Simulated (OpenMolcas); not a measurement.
# Pa³⁺ among point charges: CASSCF and CASPT2 levels and susceptibility, part 2 of 2

Aim: the splitting of the states of Pa³⁺ in the field of 8 point charges, its lowest levels with spin-orbit coupling and its magnetic susceptibility.

OpenMolcas 26.06; ANO-RCC-VDZP, DKH2, active space 2 electrons in 7 orbitals (5f), orbitals: highest spin of each parity. Surroundings: 8 point charges of -1.5 e arranged as a cube (Oh), 2.56 Å from the ion. Earlier steps stand in the parts before.

## Step 6: CASPT2: IPEA 0.25, imaginary shift 0.1 (closed shells correlated: 6s 6p)

a.inp reads:

```
>>> COPY JOB001 $Project.JobIph
&CASPT2
Multistate=21 1 2 3 4 5 6 7 8 9 10 11 12 13 14 15 16 17 18 19 20 21
NoMult
Frozen=20 19
IPEA=0.25
Imaginary=0.1
MaxIter=60
WThr=0.0 0.3 0.05
PrWF=0.5
NoMix
>>> COPY JOB002 $Project.JobIph
&CASPT2
Multistate=28 1 2 3 4 5 6 7 8 9 10 11 12 13 14 15 16 17 18 19 20 21 22
23 24 25 26 27 28
NoMult
Frozen=20 19
IPEA=0.25
Imaginary=0.1
MaxIter=60
WThr=0.0 0.3 0.05
PrWF=0.5
NoMix
```

The program printed (excerpt; [...] marks lines left out):

```text
[...]
      Active orbitals                            0   7
[...]
      E2 (Variational):          -0.1971283681
      Total energy:          -27184.1422839906
[...]
::    CASPT2 Root  1     Total energy: -27184.14228399
::    CASPT2 Root  2     Total energy: -27184.14231025
[...]
::    CASPT2 Root 25     Total energy: -27184.06337698
::    CASPT2 Root 26     Total energy: -27184.06331445
::    CASPT2 Root 27     Total energy: -27184.05927534
::    CASPT2 Root 28     Total energy: -27183.98752564
```

This run: 12 s of run time, 1 thread, shared host.

SS-CASPT2: lowest energy less the reference's lowest, -0.1971 hartree; reference weights 0.877 to 0.938.

States without spin-orbit coupling:

```
state  degeneracy  E (cm-1)  free-ion L (%)
  3T1           3         0          H (98)
   3E           2       276         H (100)
  3T2           3      1263          H (92)
  3T1           3      1613          H (97)
  3A2           1      2627         F (100)
  1T2           3      3908          G (99)
  3T1           3      4634          F (95)
  3T2           3      4746          F (92)
   1E           2      4778          G (99)
  1T1           3      5469          G (98)
  1A1           1      6174          G (95)
   1E           2      9806          D (94)
  1T2           3     11516          D (77)
  1A2           1     14182         I (100)
   1E           2     14252          I (95)
  1T2           3     14846          I (88)
  3T1           3     16286          P (99)
  1T2           3     16881          I (89)
  1T1           3     17283          I (98)
  1A1           1     18210          I (96)
  1A1           1     33958          S (99)
```

With spin-orbit coupling:

```json
{"E (cm-1)": "0", "Degeneracy": "3", "Label": "T2", "2S+1": "3", "J": "3.97", "abs mJ (%)": "3 (58)"}
{"E (cm-1)": "740", "Degeneracy": "2", "Label": "E", "2S+1": "3", "J": "3.95", "abs mJ (%)": "2 (50)"}
{"E (cm-1)": "1100", "Degeneracy": "3", "Label": "T1", "2S+1": "3", "J": "3.99", "abs mJ (%)": "1 (58)"}
{"E (cm-1)": "1460", "Degeneracy": "1", "Label": "A1", "2S+1": "3", "J": "3.99", "abs mJ (%)": "0 (58)"}
{"E (cm-1)": "4780", "Degeneracy": "3", "Label": "T2", "2S+1": "3", "J": "2.71", "abs mJ (%)": "1 (60)"}
{"E (cm-1)": "5150", "Degeneracy": "3", "Label": "T1", "2S+1": "3", "J": "4.93", "abs mJ (%)": "3 (58)"}
{"E (cm-1)": "5240", "Degeneracy": "2", "Label": "E", "2S+1": "3", "J": "4.91", "abs mJ (%)": "2 (50)"}
{"E (cm-1)": "5300", "Degeneracy": "2", "Label": "E", "2S+1": "3", "J": "2.14", "abs mJ (%)": "2 (50)"}
{"E (cm-1)": "6090", "Degeneracy": "3", "Label": "T2", "2S+1": "3", "J": "4.62", "abs mJ (%)": "2 (33)"}
{"E (cm-1)": "6100", "Degeneracy": "3", "Label": "T1", "2S+1": "3", "J": "4.97", "abs mJ (%)": "5 (34)"}
{"E (cm-1)": "7950", "Degeneracy": "3", "Label": "T2", "2S+1": "3", "J": "3.90", "abs mJ (%)": "3 (49)"}
{"E (cm-1)": "8720", "Degeneracy": "1", "Label": "A2", "2S+1": "3", "J": "3.60", "abs mJ (%)": "2 (95)"}
{"E (cm-1)": "8850", "Degeneracy": "3", "Label": "T2", "2S+1": "3", "J": "3.43", "abs mJ (%)": "1 (37)"}
{"E (cm-1)": "8870", "Degeneracy": "3", "Label": "T1", "2S+1": "3", "J": "4.67", "abs mJ (%)": "1 (42)"}
{"E (cm-1)": "8880", "Degeneracy": "1", "Label": "A1", "2S+1": "3", "J": "5.14", "abs mJ (%)": "4 (66)"}
{"E (cm-1)": "9020", "Degeneracy": "2", "Label": "E", "2S+1": "3", "J": "4.15", "abs mJ (%)": "2 (48)"}
{"E (cm-1)": "9500", "Degeneracy": "3", "Label": "T1", "2S+1": "3", "J": "3.25", "abs mJ (%)": "3 (41)"}
{"E (cm-1)": "9920", "Degeneracy": "3", "Label": "T2", "2S+1": "3", "J": "5.88", "abs mJ (%)": "5 (42)"}
{"E (cm-1)": "10090", "Degeneracy": "3", "Label": "T1", "2S+1": "3", "J": "5.32", "abs mJ (%)": "4 (32)"}
{"E (cm-1)": "10120", "Degeneracy": "1", "Label": "A1", "2S+1": "3", "J": "4.98", "abs mJ (%)": "4 (62)"}
{"E (cm-1)": "10870", "Degeneracy": "3", "Label": "T2", "2S+1": "3", "J": "5.79", "abs mJ (%)": "1 (49)"}
{"E (cm-1)": "10880", "Degeneracy": "2", "Label": "E", "2S+1": "3", "J": "5.83", "abs mJ (%)": "0 (42)"}
{"E (cm-1)": "11080", "Degeneracy": "1", "Label": "A2", "2S+1": "3", "J": "5.60", "abs mJ (%)": "2 (74)"}
{"E (cm-1)": "14000", "Degeneracy": "3", "Label": "T2", "2S+1": "3", "J": "3.98", "abs mJ (%)": "3 (55)"}
```

Powder χT (cm³ K/mol): 1.03 at 2 K, 1.03 at 5 K, 1.04 at 10 K, 1.05 at 20 K, 1.08 at 50 K, 1.12 at 100 K, 1.17 at 150 K, 1.21 at 200 K, 1.26 at 250 K, 1.30 at 300 K.

## Step 7: The methods side by side

A. CASSCF
B. SS-CASPT2, IPEA 0.25, imaginary shift 0.1 (closed shells correlated: 6s 6p)

| method | ground state | first state of that spin (cm-1) | first gap with spin-orbit (cm-1) | χT at 300 K |
| --- | --- | --- | --- | --- |
| A | 3T1 | 3E 189.4 | 778.5 | 1.28 |
| B | 3T1 | 3E 276.3 | 743.7 | 1.30 |

## Step 8: Summary of results

The summary covers parts 1 to 2.

| quantity | value |
| --- | --- |
| method | SS-CASPT2, IPEA 0.25, imaginary shift 0.1 (closed shells correlated: 6s 6p) |
| spin-free ground state | 3T1, 3-fold in its orbital part |
| first state of the same spin within the active space | 3E at 276 cm⁻¹ |
| lowest level | 3-fold T2 |
| next level | 743.7 cm⁻¹ |
| χT at 300 K | 1.30 cm³ K/mol |
| effective moment at 300 K | 3.22 μB |

Cost by method:

```
                                              method  time of its own steps  time with the reference
                                           A. CASSCF                  8.2 s                    8.2 s
B. SS-CASPT2, IPEA 0.25, imaginary shift 0.1, +6s 6p                   12 s                     20 s
```

Times are of one thread on a shared host.

The spin-free ground state (3T1) comes to 98 % from free-ion H terms and keeps the highest spin of the shell. The singlets rest on orbitals optimised for another spin in at least one step, which raises them against the optimised states. CASPT2 does not keep the components of a term degenerate, and the means are used. This is an electrostatic model: the charges have no orbitals.

Run times: of two timed runs behind this, the shorter took 8.2 s of wall time and the longer 12 s, on one thread (processor not recorded).
